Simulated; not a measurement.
# GaBHCl (triplet): correlated methods under varied settings

What do other methods and options give for GaBHCl (triplet) at this geometry, and how long do they take?

Method: the settings change from run to run; program: unnamed code, Gaussian basis.

26 further runs of the same task are left out: 2 for a known fault of the program, 13 that didn't finish, 11 set aside as unsound or not needed. Runs told in other sessions of the task aren't counted.

## 1. What is computed

The geometry is a PBE0/def2-TZVP stationary point (not a proven minimum). No spin-orbit coupling is included. The filled d shell of Ga may be among the frozen orbitals whatever the setting's name suggests.

4 atoms, charge 0, spin multiplicity 3.

Atoms are counted from 1 here; the program's logs count them from 0.

Bond lengths: B1–Ga2 1.909 Å, B1–H4 1.183 Å, Ga2–Cl3 2.110 Å. Angles: Ga2–B1–H4 148.6°, B1–Ga2–Cl3 161.5°.

## 2. NEVPT2(6,5)/6-31G

in.yaml

```yaml
crystal:
  periodic: [false, false, false]
  atoms:
    - {symbol: B, position_ang: [0.000000, -0.342826, 2.296381]}
    - {symbol: Ga, position_ang: [0.000000, 0.098129, 0.439441]}
    - {symbol: Cl, position_ang: [0.000000, -0.089117, -1.661752]}
    - {symbol: H, position_ang: [0.000000, 0.023715, 3.421568]}
basis:
  gaussian: {orbitals: 6-31G, fitting: {mean_field: def2-universal-jkfit}}
magnetization: {spin_polarized: false, initial_magnetization: 2}
correlation: {method: sc_nevpt2, electrons: outside_noble_gas, active_space: {window: {electrons: 6, orbitals: 5}}}
```

Launch:

```console
$ dft run in.yaml --threads 1 --pin off --events-out ev --progress --plain --max-ram 2393MiB
```

Log:

```text
Functional definition: HF
  name "HF"
  cite "Fock, Z. Phys. 61, 126 (1930) doi:10.1007/BF01340294"
  parent pbe
  exchange = exact_x
  correlation = 0
487 factors; integrals over basis functions are off by at most 4.4e-2 eV
mean field evaluation 1: about -65512.8710 eV, gradient 1.4e1 eV
mean field evaluation 2: about -65513.8683 eV, gradient 6.7e0 eV
mean field evaluation 4: about -65514.0024 eV, gradient 5.1e-1 eV
mean field evaluation 8: about -65512.8092 eV, gradient 4.7e0 eV
mean field evaluation 16: about -65514.0056 eV, gradient 1.8e-6 eV
mean field -65514.00562891 eV, -2407.5952998744 hartree, gradient 1.8e-6 eV, S^2 2.000000; 2 other end points of the search recorded, 0 dependent functions left out
reference -65514.00562891 eV, -2407.5952998744 hartree; 28, 26 occupied and 25, 27 virtual orbitals, 487 factors
state -65514.44261090 eV, -2407.6113586666 hartree
state -65514.44261090 eV, -2407.6113586666 hartree; corrected -65516.99709959 eV, -2407.7052343942 hartree
state -65514.31628765 eV, -2407.6067163725 hartree
state -65514.31628765 eV, -2407.6067163725 hartree; corrected -65516.98293406 eV, -2407.7047138208 hartree
state -65514.44261090 eV, -2407.6113586666 hartree; corrected -65516.99709959 eV, -2407.7052343942 hartree
1 active orbitals were swapped for others, from the solution at -65514.31626841 eV, -2407.6067156657 hartree to that at -65514.44260813 eV, -2407.6113585645 hartree; typed "places" are swapped only where nearly empty or full, and so, without "given_window_search", are "orbital_numbers", "shells" and a window whose orbitals a file names under [Active]
Total energy: -65516.99709959 eV, -2407.7052343942 hartree
```

Wall time 5.5 s (1 thread of Arm Neoverse V1, shared host).

From the report: 48 determinants; active occupations 2.00, 1.98, 1.00, 1.00, 0.02.

## 3. BCCD(T)/cc-pVDZ

in.yaml

```yaml
crystal:
  periodic: [false, false, false]
  atoms:
    - {symbol: B, position_ang: [0.000000, -0.342826, 2.296381]}
    - {symbol: Ga, position_ang: [0.000000, 0.098129, 0.439441]}
    - {symbol: Cl, position_ang: [0.000000, -0.089117, -1.661752]}
    - {symbol: H, position_ang: [0.000000, 0.023715, 3.421568]}
basis:
  gaussian: {orbitals: cc-pVDZ}
magnetization: {spin_polarized: true, initial_magnetization: 2}
hamiltonian: {xc: {name: PBE0}}
correlation: {method: bccd_t, electrons: outside_noble_gas}
scf: {lower_state_search: off}
```

Same command.

Log:

```text
Functional definition: PBE0
  name "PBE0"
  cite "Adamo & Barone, J. Chem. Phys. 110, 6158 (1999) doi:10.1063/1.478522"
  cite "Perdew, Burke & Ernzerhof, Phys. Rev. Lett. 77, 3865 (1996) doi:10.1103/PhysRevLett.77.3865"
  parent pbe
  parameter a = 0.25
  parameter kappa = 0.804
  parameter beta = 0.06672455060314922
  exchange = (1 - a)*pbe_x(kappa = kappa, mu = beta*pi^2/3) + a*exact_x
  correlation = pbe_c(beta = beta)
these checks for a lower state are left out or cut short: stability, starts, cluster_reference, orbital_swaps, neighbouring_geometries, increment
697 factors; integrals over basis functions are off by at most 6.3e-4 eV
mean field evaluation 1: about -65576.6539 eV, gradient 1.7e1 eV
mean field evaluation 2: about -65576.7179 eV, gradient 1.6e1 eV
mean field evaluation 4: about -65578.7672 eV, gradient 3.0e0 eV
mean field evaluation 8: about -65578.8430 eV, gradient 8.7e-2 eV
mean field evaluation 16: about -65578.8431 eV, gradient 2.3e-4 eV
mean field -65578.84307989 eV, -2409.9780322495 hartree, gradient 5.2e-6 eV, S^2 2.007522; 0 other end points of the search recorded, 0 dependent functions left out
20 core orbitals not correlated: weight in the atoms' cores, before any rotation towards them, 0.971 or more for the frozen orbitals, at most 0.024 for the correlated occupied ones
reference -65523.12194325 eV, -2407.9303182473 hartree; 8, 6 occupied and 36, 38 virtual orbitals, 697 factors
second order -6.84068807 eV of doubles, -0.20860741 eV of singles
cycle   1  -7.52124480 eV  change   -4.8e-1 eV  update   6.8e-2
cycle   2  -7.67973849 eV  change   -1.6e-1 eV  update   2.3e-2
cycle   3  -7.73617072 eV  change   -5.6e-2 eV  update   1.1e-2
cycle   4  -7.73878104 eV  change   -2.6e-3 eV  update   3.9e-3
cycle   5  -7.73782326 eV  change    9.6e-4 eV  update   1.9e-3
cycle   6  -7.73757027 eV  change    2.5e-4 eV  update   8.4e-4
cycle   7  -7.73754806 eV  change    2.2e-5 eV  update   3.5e-4
cycle   8  -7.73760726 eV  change   -5.9e-5 eV  update   1.5e-4
cycle   9  -7.73759254 eV  change    1.5e-5 eV  update   5.8e-5
cycle  10  -7.73756964 eV  change    2.3e-5 eV  update   2.5e-5
cycle  11  -7.73757366 eV  change   -4.0e-6 eV  update   1.2e-5
perturbative correction -0.22659683 eV, -0.0083272798 hartree
Total energy: -65531.08611374 eV, -2408.2229961143 hartree
Checks for a lower state left out: stability, starts, cluster_reference, orbital_swaps, neighbouring_geometries, increment
```

Run time: 4 s. Hardware: 1 thread of Arm Neoverse V1, shared host.

From the report: ⟨S²⟩ of the determinant 2.008 (pure triplet: 2.00); correlation -7.9642 eV; largest double amplitude 0.07.

## 4. MP2 on UHF/cc-pVDZ

in.yaml: that of step 3 with these lines changed.

```diff
@@ -10,4 +10,2 @@
 magnetization: {spin_polarized: true, initial_magnetization: 2}
-hamiltonian: {xc: {name: PBE0}}
-correlation: {method: bccd_t, electrons: outside_noble_gas}
-scf: {lower_state_search: off}
+correlation: {method: mp2, electrons: valence}
```

Same command.

Log:

```text
Functional definition: HF
  name "HF"
  cite "Fock, Z. Phys. 61, 126 (1930) doi:10.1007/BF01340294"
  parent pbe
  exchange = exact_x
  correlation = 0
697 factors; integrals over basis functions are off by at most 6.3e-4 eV
mean field evaluation 1: about -65522.2989 eV, gradient 1.1e1 eV
mean field evaluation 2: about -65522.3258 eV, gradient 1.1e1 eV
mean field evaluation 4: about -65523.5756 eV, gradient 1.7e0 eV
mean field evaluation 8: about -65523.6283 eV, gradient 1.8e-1 eV
mean field evaluation 16: about -65523.6293 eV, gradient 1.8e-6 eV
mean field -65523.62929134 eV, -2407.9489629456 hartree, gradient 1.8e-6 eV, S^2 2.023870; 2 other end points of the search recorded, 0 dependent functions left out
15 core orbitals not correlated: weight in the atoms' cores, before any rotation towards them, 1.000 or more for the frozen orbitals, at most 0.000 for the correlated occupied ones
reference -65523.62929134 eV, -2407.9489629456 hartree; 13, 11 occupied and 36, 38 virtual orbitals, 697 factors
second order -7.11489095 eV of doubles, -0.00000000 eV of singles
Total energy: -65530.74418229 eV, -2408.2104303654 hartree
```

Wall time 1.5 s (1 thread of Arm Neoverse V1, shared host).

From the report: ⟨S²⟩ of the determinant 2.024 (pure triplet: 2.00).

## 5. BCCD/cc-pVDZ

in.yaml: that of step 4 with these lines changed.

```diff
@@ -10,2 +10,4 @@
 magnetization: {spin_polarized: true, initial_magnetization: 2}
-correlation: {method: mp2, electrons: valence}
+hamiltonian: {xc: {name: r2SCAN}}
+correlation: {method: bccd, electrons: outside_noble_gas}
+scf: {lower_state_search: full}
```

Launched as before.

Log:

```text
Functional definition: r2SCAN
  name "r2SCAN"
  cite "Furness, Kaplan, Ning, Perdew & Sun, J. Phys. Chem. Lett. 11, 8208 (2020) doi:10.1021/acs.jpclett.0c02405"
  cite "Furness, Kaplan, Ning, Perdew & Sun, J. Phys. Chem. Lett. 11, 9248 (2020) doi:10.1021/acs.jpclett.0c03077"
  parent r2scan
  parameter k0 = 0.174
  parameter k1 = 0.065
  parameter a1 = 4.9479
  exchange = r2scan_x(k0 = k0, k1 = k1, a1 = a1)
  correlation = r2scan_c
697 factors; integrals over basis functions are off by at most 6.3e-4 eV
mean field evaluation 1: about -65586.1913 eV, gradient 2.0e1 eV
mean field evaluation 2: about -65586.1868 eV, gradient 2.0e1 eV
mean field evaluation 4: about -65588.9436 eV, gradient 6.3e0 eV
mean field evaluation 8: about -65589.2892 eV, gradient 2.1e-1 eV
mean field evaluation 16: about -65589.2898 eV, gradient 1.0e-4 eV
mean field evaluation 32: about -65587.3791 eV, gradient 2.6e0 eV
mean field evaluation 64: about -65230.2302 eV, gradient 1.8e2 eV
mean field evaluation 96: about -65589.2898 eV, gradient 1.1e-2 eV
mean field evaluation 128: about -65589.2898 eV, gradient 9.6e-6 eV
mean field -65589.28978171 eV, -2410.3619414603 hartree, gradient 9.6e-6 eV, S^2 2.012624; 5 other end points of the search recorded, 0 dependent functions left out
20 core orbitals not correlated: weight in the atoms' cores, before any rotation towards them, 0.971 or more for the frozen orbitals, at most 0.024 for the correlated occupied ones
reference -65522.95733494 eV, -2407.9242690032 hartree; 8, 6 occupied and 36, 38 virtual orbitals, 697 factors
second order -6.86107086 eV of doubles, -0.26440458 eV of singles
cycle   1  -7.58272433 eV  change   -4.7e-1 eV  update   7.2e-2
cycle   2  -7.74199008 eV  change   -1.6e-1 eV  update   2.6e-2
cycle   3  -7.80710211 eV  change   -6.5e-2 eV  update   1.2e-2
cycle   4  -7.80971040 eV  change   -2.6e-3 eV  update   5.1e-3
cycle   5  -7.80790696 eV  change    1.8e-3 eV  update   2.6e-3
cycle   6  -7.80745990 eV  change    4.5e-4 eV  update   1.1e-3
cycle   7  -7.80736890 eV  change    9.1e-5 eV  update   4.5e-4
cycle   8  -7.80743090 eV  change   -6.2e-5 eV  update   2.0e-4
cycle   9  -7.80740852 eV  change    2.2e-5 eV  update   8.4e-5
cycle  10  -7.80737444 eV  change    3.4e-5 eV  update   4.2e-5
cycle  11  -7.80738433 eV  change   -9.9e-6 eV  update   2.2e-5
cycle  12  -7.80738649 eV  change   -2.2e-6 eV  update   1.2e-5
Total energy: -65530.76472142 eV, -2408.2111851645 hartree
```

Run time: 21 s. Hardware: 1 thread of Arm Neoverse V1, shared host.

From the report: ⟨S²⟩ of the determinant 2.013 (pure triplet: 2.00); correlation -7.8074 eV; largest double amplitude 0.07.

## 6. CCSD on UHF/def2-SVP

in.yaml: that of step 5 with these lines changed.

```diff
@@ -8,6 +8,7 @@
 basis:
-  gaussian: {orbitals: cc-pVDZ}
+  gaussian: {orbitals: def2-SVP}
 magnetization: {spin_polarized: true, initial_magnetization: 2}
-hamiltonian: {xc: {name: r2SCAN}}
-correlation: {method: bccd, electrons: outside_noble_gas}
+correlation: {method: ccsd, electrons: outside_noble_gas}
+accuracy: high
 scf: {lower_state_search: full}
+output: {forces: true}
```

The command is unchanged.

Log:

```text
Functional definition: HF
  name "HF"
  cite "Fock, Z. Phys. 61, 126 (1930) doi:10.1007/BF01340294"
  parent pbe
  exchange = exact_x
  correlation = 0
1274 factors; integrals over basis functions are off by at most 4.6e-9 eV
mean field evaluation 1: about -65511.8006 eV, gradient 1.1e1 eV
mean field evaluation 2: about -65511.8317 eV, gradient 1.1e1 eV
mean field evaluation 4: about -65513.0641 eV, gradient 2.2e0 eV
mean field evaluation 8: about -65513.1213 eV, gradient 3.0e-1 eV
mean field evaluation 16: about -65513.1234 eV, gradient 2.6e-7 eV
mean field evaluation 32: about -65513.1080 eV, gradient 6.1e-1 eV
mean field evaluation 64: about -65513.0410 eV, gradient 9.7e-1 eV
mean field evaluation 96: about -65513.1234 eV, gradient 1.3e-6 eV
mean field evaluation 128: about -65511.0237 eV, gradient 9.9e-6 eV
mean field evaluation 160: about -65511.0237 eV, gradient 4.7e-3 eV
mean field evaluation 192: about -65509.8408 eV, gradient 8.6e-1 eV
mean field evaluation 224: about -65511.0237 eV, gradient 2.1e-2 eV
mean field evaluation 256: about -65509.8585 eV, gradient 1.9e-1 eV
mean field evaluation 288: about -65513.1209 eV, gradient 1.6e-1 eV
mean field -65513.12337382 eV, -2407.5628775980 hartree, gradient 2.7e-8 eV, S^2 2.023597; 8 other end points of the search recorded, 0 dependent functions left out
determinant -65513.12337382 eV, -2407.5628775980 hartree, with singles and doubles -65520.55946142 eV, -2407.8361487769 hartree
determinant -65511.02366368 eV, -2407.4857146737 hartree, with singles and doubles -65518.19596982 eV, -2407.7492920628 hartree
determinant -65509.86331393 eV, -2407.4430726067 hartree, with singles and doubles -65517.44605340 eV, -2407.7217331426 hartree
20 core orbitals not correlated: weight in the atoms' cores, before any rotation towards them, 0.961 or more for the frozen orbitals, at most 0.036 for the correlated occupied ones
reference -65513.12337382 eV, -2407.5628775980 hartree; 8, 6 occupied and 41, 43 virtual orbitals, 1274 factors
second order -6.54077240 eV of doubles, -0.00000000 eV of singles
cycle   1  -7.43636814 eV  change   -2.8e-4 eV  update   8.1e-4
cycle   2  -7.43646585 eV  change   -9.8e-5 eV  update   5.7e-4
cycle   3  -7.43651599 eV  change   -5.0e-5 eV  update   3.2e-4
cycle   4  -7.43650030 eV  change    1.6e-5 eV  update   9.5e-5
cycle   5  -7.43657237 eV  change   -7.2e-5 eV  update   4.0e-5
cycle   6  -7.43660743 eV  change   -3.5e-5 eV  update   1.8e-5
cycle   7  -7.43659368 eV  change    1.4e-5 eV  update   7.9e-6
cycle   8  -7.43658249 eV  change    1.1e-5 eV  update   3.4e-6
cycle   9  -7.43658301 eV  change   -5.1e-7 eV  update   1.1e-6
cycle  10  -7.43658355 eV  change   -5.4e-7 eV  update   5.1e-7
cycle  11  -7.43658402 eV  change   -4.7e-7 eV  update   2.4e-7
cycle  12  -7.43658395 eV  change    7.0e-8 eV  update   1.0e-7
cycle  13  -7.43658396 eV  change   -7.6e-9 eV  update   4.2e-8
cycle  14  -7.43658395 eV  change    1.1e-8 eV  update   2.5e-8
cycle  15  -7.43658386 eV  change    9.0e-8 eV  update   8.1e-8
cycle  16  -7.43658387 eV  change   -1.5e-8 eV  update   2.7e-8
cycle  17  -7.43658387 eV  change    7.1e-9 eV  update   9.3e-9
cycle  18  -7.43658387 eV  change  -4.2e-10 eV  update   4.1e-9
cycle  19  -7.43658387 eV  change   6.4e-10 eV  update   1.7e-9
the calculation of the forces begins
Total energy: -65520.55995769 eV, -2407.8361670144 hartree
Atom 0 at     0.000000    -0.342826     2.296381 Å, force    -0.000000    -0.146732     0.170197 eV/Å
Atom 1 at     0.000000     0.098129     0.439441 Å, force     0.000000     0.122563    -0.083549 eV/Å
Atom 2 at     0.000000    -0.089117    -1.661752 Å, force    -0.000000    -0.035312    -0.422806 eV/Å
Atom 3 at     0.000000     0.023715     3.421568 Å, force     0.000000     0.059480     0.336158 eV/Å
Dipole moment:    -0.000000     0.117864    -0.143796 e Å
```

It took 32 s on 1 thread of Arm Neoverse V1, shared host; peak memory 0.37 GiB.

From the report: ⟨S²⟩ of the determinant 2.024 (pure triplet: 2.00); correlation -7.4366 eV; T1 0.016; largest double amplitude 0.07.

## 7. CCSDT on UHF/6-31G

in.yaml: that of step 6 with these lines changed.

```diff
@@ -8,7 +8,6 @@
 basis:
-  gaussian: {orbitals: def2-SVP}
+  gaussian: {orbitals: 6-31G}
 magnetization: {spin_polarized: true, initial_magnetization: 2}
-correlation: {method: ccsd, electrons: outside_noble_gas}
-accuracy: high
-scf: {lower_state_search: full}
+correlation: {method: ccsdt, electrons: outside_noble_gas, diis_vectors: 2}
+scf: {lower_state_search: light}
 output: {forces: true}
```

The command is unchanged.

Log:

```text
Functional definition: HF
  name "HF"
  cite "Fock, Z. Phys. 61, 126 (1930) doi:10.1007/BF01340294"
  parent pbe
  exchange = exact_x
  correlation = 0
955 factors; integrals over basis functions are off by at most 1.2e-7 eV
mean field evaluation 1: about -65512.8432 eV, gradient 1.0e1 eV
mean field evaluation 2: about -65512.8780 eV, gradient 1.0e1 eV
mean field evaluation 4: about -65514.0818 eV, gradient 2.0e0 eV
mean field evaluation 8: about -65514.1416 eV, gradient 3.4e-1 eV
mean field evaluation 16: about -65514.1450 eV, gradient 3.1e-6 eV
mean field evaluation 32: about -65514.1450 eV, gradient 3.1e-6 eV
mean field evaluation 64: about -65510.9855 eV, gradient 4.6e-1 eV
mean field evaluation 96: about -65512.1348 eV, gradient 1.8e-2 eV
mean field evaluation 128: about -65510.9425 eV, gradient 2.8e-1 eV
mean field -65514.14500549 eV, -2407.6004218694 hartree, gradient 3.1e-6 eV, S^2 2.024064; 4 other end points of the search recorded, 0 dependent functions left out
determinant -65514.14500549 eV, -2407.6004218694 hartree, with singles and doubles -65517.74541230 eV, -2407.7327343790 hartree
determinant -65512.13479676 eV, -2407.5265480609 hartree, with singles and doubles -65515.42897949 eV, -2407.6476070434 hartree
determinant -65510.99592298 eV, -2407.4846952217 hartree, with singles and doubles -65514.72313557 eV, -2407.6216677578 hartree
20 core orbitals not correlated: weight in the atoms' cores, before any rotation towards them, 0.931 or more for the frozen orbitals, at most 0.062 for the correlated occupied ones
reference -65514.14500549 eV, -2407.6004218694 hartree; 8, 6 occupied and 25, 27 virtual orbitals, 955 factors
second order -2.95567875 eV of doubles, -0.00000000 eV of singles
cycle   1  -3.36197752 eV  change   -4.1e-1 eV  update   8.0e-2
cycle   2  -3.59563862 eV  change   -2.3e-1 eV  update   3.7e-2
cycle   3  -3.72360326 eV  change   -1.3e-1 eV  update   2.2e-2
cycle   4  -3.73204245 eV  change   -8.4e-3 eV  update   7.1e-3
cycle   5  -3.73372720 eV  change   -1.7e-3 eV  update   3.8e-3
cycle   6  -3.73248471 eV  change    1.2e-3 eV  update   2.0e-3
cycle   7  -3.73132920 eV  change    1.2e-3 eV  update   1.1e-3
cycle   8  -3.73030499 eV  change    1.0e-3 eV  update   6.4e-4
cycle   9  -3.72987549 eV  change    4.3e-4 eV  update   4.0e-4
cycle  10  -3.72956471 eV  change    3.1e-4 eV  update   2.2e-4
cycle  11  -3.72946215 eV  change    1.0e-4 eV  update   1.4e-4
cycle  12  -3.72935565 eV  change    1.1e-4 eV  update   8.7e-5
cycle  13  -3.72932972 eV  change    2.6e-5 eV  update   5.3e-5
cycle  14  -3.72931691 eV  change    1.3e-5 eV  update   3.3e-5
cycle  15  -3.72930772 eV  change    9.2e-6 eV  update   2.3e-5
cycle  16  -3.72930944 eV  change   -1.7e-6 eV  update   1.5e-5
cycle  17  -3.72930875 eV  change    7.0e-7 eV  update   1.0e-5
cycle  18  -3.72931138 eV  change   -2.6e-6 eV  update   7.6e-6
cycle  19  -3.72931239 eV  change   -1.0e-6 eV  update   4.9e-6
cycle  20  -3.72931338 eV  change   -9.9e-7 eV  update   3.1e-6
cycle  21  -3.72931431 eV  change   -9.3e-7 eV  update   2.2e-6
cycle  22  -3.72931461 eV  change   -3.0e-7 eV  update   1.3e-6
cycle  23  -3.72931496 eV  change   -3.5e-7 eV  update   8.9e-7
cycle  24  -3.72931516 eV  change   -2.0e-7 eV  update   6.6e-7
the calculation of the forces begins
Total energy: -65517.87432066 eV, -2407.7374716738 hartree
Atom 0 at     0.000000    -0.342826     2.296381 Å, force    -0.000000    -0.299673     0.319670 eV/Å
Atom 1 at     0.000000     0.098129     0.439441 Å, force     0.000000     0.368466     1.237049 eV/Å
Atom 2 at     0.000000    -0.089117    -1.661752 Å, force    -0.000000    -0.185443    -1.827137 eV/Å
Atom 3 at     0.000000     0.023715     3.421568 Å, force    -0.000000     0.116650     0.270418 eV/Å
Dipole moment:     0.000000     0.087357     0.140913 e Å
```

It took 2 min on 1 thread of Arm Neoverse V1, shared host; peak memory 1.3 GiB.

From the report: ⟨S²⟩ of the determinant 2.024 (pure triplet: 2.00); correlation -3.7293 eV; T1 0.017; largest double amplitude 0.08.

## 8. The runs in one table

Where basis and cores are those of an earlier UCCSDT(Q)/cc-pVDZ run (-65531.3634 eV), and the records show the same count of frozen orbitals and kind of state, the miss against it is given; a blank cell means that this couldn't be shown.

```tsv
level	correlated	functions	energy (eV)	from UCCSDT(Q) (meV)	time
NEVPT2(6,5)/6-31G	outside noble gas	53	-65516.9971		5.5 s
BCCD(T)/cc-pVDZ (on PBE0 orbitals)	outside noble gas	64	-65531.0861	277.3	4 s
MP2 on UHF/cc-pVDZ	valence	64	-65530.7442		1.5 s
BCCD/cc-pVDZ (on r2SCAN orbitals)	outside noble gas	64	-65530.7647	598.7	21 s
CCSD on UHF/def2-SVP	outside noble gas	69	-65520.5600		32 s
CCSDT on UHF/6-31G	outside noble gas	53	-65517.8743		2 min
```

## 9. Outcome

| quantity | value |
| --- | --- |
| runs | 6 |
| quickest | MP2 on UHF/cc-pVDZ, 1.5 s |
| slowest | CCSDT on UHF/6-31G, 2 min |

Total energies in different bases, with other cores or another treatment of relativity can't be set against each other. «valence» and «outside noble gas» are the program's key words; the logs give how many orbitals each freezes, and for Ga to Kr the 3d shell needn't follow the word's plain sense. CCSDT on UHF/6-31G took 81 times as long as MP2 on UHF/cc-pVDZ; the jobs differ in more than the method. Among the correlated runs with a miss given, it spans +277 to +599 meV. Cores frozen from Kohn-Sham orbitals shift the total energy.
